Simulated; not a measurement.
# Ca3Eu (Pm-3m): scan of the energy under strain

What does a strain cost in Ca3Eu (Pm-3m)? A script is to give a scan of the energy under strain; the system is Ca3Eu (Pm-3m).

Program: the Python package of the program. Level of theory: DFT PBEsol, plane waves, PAW. These are calculated values, not measurements.

## 1. The structure

Symmetry: Pm-3m, No. 221, cubic system. Conventional cell: a = 5.631 Å, b = 5.631 Å, c = 5.631 Å, α = 90.00°, β = 90.00°, γ = 90.00°. Around Ca (site symmetry 4/mmm) lie 8 Ca at 3.98 Å and 4 Eu at 3.98 Å. Eu (site symmetry m-3m) is surrounded by 12 Ca at 3.98 Å.

The script holds or builds the structure itself.

## 2. The script

Contents of ca3eu.py:

```python
"""Energy of Ca3Eu under tetragonal strain, ions carried with the cell."""

import logging
import sys

import dft as az
import numpy as np
from tabulate import tabulate

logging.basicConfig(stream=sys.stdout, format="%(levelname)s:%(name)s:%(message)s")
logger = logging.getLogger("run")
logger.setLevel(logging.INFO)

vectors0 = np.array([
    [5.630794, 0.0, 0.0],
    [0.0, 5.630794, 0.0],
    [0.0, 0.0, 5.630794],
])
sites = [
    ("Ca", [0.5, 0.0, 0.5], 0.0),
    ("Ca", [0.0, 0.5, 0.5], 0.0),
    ("Ca", [0.5, 0.5, 0.0], 0.0),
    ("Eu", [0.0, 0.0, 0.0], 7),
]


def on_lattice(cell):
    crystal = az.Crystal(lattice=az.Lattice.of(cell))
    for symbol, position, moment in sites:
        crystal = crystal.atom(symbol, position, moment=moment or None)
    return crystal


def main() -> None:
    # clamped ions: the fractional positions stay as typed
    values = np.linspace(-0.03, 0.03, 5)
    energies = []
    for d in values:
        strain = np.diag([d, d, (1 + d) ** -2 - 1])
        cell = vectors0 @ (np.eye(3) + strain)
        base = (
            on_lattice(cell).calculation()
            .occupations(az.OccupationsMethod.FERMI_DIRAC, width=0.1)
            .spin("collinear")
            .basis(470)
            .functional("pbesol")
            .kpoints(6, 6, 6)
            .stress()
        )
        rep = base.run().report
        energies.append(rep["free_energy_ev"] / len(sites))
        s = rep["stress_gpa"]
        logger.info(f"d = {d:+.4f}  stress xx yy zz xy (GPa, compression positive): {s[0][0]:8.3f} {s[1][1]:8.3f} {s[2][2]:8.3f} {s[0][1]:8.3f}")
    energies = np.array(energies)

    print(tabulate(zip(values, 1000 * (energies - energies.min())), headers=["strain", "dE (meV/atom)"], floatfmt=".3f"))
    curvature = 2 * np.polyfit(values, energies, 3)[1]
    volume = abs(np.linalg.det(vectors0)) / len(sites)
    logger.info(f"d2E/dd2 over the volume: {curvature / volume * 160.21766:.1f} GPa")


if __name__ == "__main__":
    main()
```

## 3. The run

Launch:

```
$ python ca3eu.py
```

What it wrote:

```text
INFO:run:d = -0.0300  stress xx yy zz xy (GPa, compression positive):   -1.081   -1.081   -1.917    0.000
INFO:run:d = -0.0150  stress xx yy zz xy (GPa, compression positive):   -1.231   -1.231   -1.562    0.000
INFO:run:d = +0.0000  stress xx yy zz xy (GPa, compression positive):   -1.335   -1.335   -1.335    0.000
INFO:run:d = +0.0150  stress xx yy zz xy (GPa, compression positive):   -1.396   -1.396   -1.231    0.000
INFO:run:d = +0.0300  stress xx yy zz xy (GPa, compression positive):   -1.426   -1.426   -1.226    0.000
  strain    dE (meV/atom)
--------  ---------------
  -0.030            6.151
  -0.015            1.276
   0.000            0.000
   0.015            0.790
   0.030            2.352
INFO:run:d2E/dd2 over the volume: 34.0 GPa
```

Wall time 3.7 min (1 thread of Arm Neoverse V2, shared host); peak memory 0.78 GiB.

## 4. Run by run

One row for each of the 5 runs:

```tsv
run	strain	energy from run 3 (meV/atom)	pressure (GPa)	moment (μB/cell)	SCF cycles	CPU time (s)
1	-0.030	6.15	-1.36	7.61	12	46
2	-0.015	1.28	-1.34	7.60	12	46
3	0.000	0.00	-1.33	7.60	12	24
4	0.015	0.79	-1.34	7.60	12	51
5	0.030	2.35	-1.36	7.61	12	52
```

Energies are free energies F = E - TS of the smeared occupations. 

## 5. Results

| quantity | value |
| --- | --- |
| curvature under the strain | 34.0 GPa |
| runs compared | 5 |
| range of energy | 6.15 meV/atom |
| lowest point, strain | 0.000 |

Against the unstrained cell the energy per atom changes by +6.15 meV at one end of the scan and +2.35 meV at the other, and its second derivative over the volume is 34.0 GPa. Open f shells: without a Hubbard U, without spin-orbit coupling; the state reached hangs on the start and needn't be the lowest. The curvature belongs to this strain pattern and to the cell's stress; it equals a single elastic constant only for simple patterns. In a metal a curvature from energy changes of a few meV or less hangs on mesh and smearing, in size and even in sign. The structure comes from a database of computed cells and needn't be a stable or known phase. The ions keep their fractional positions (clamped ions).
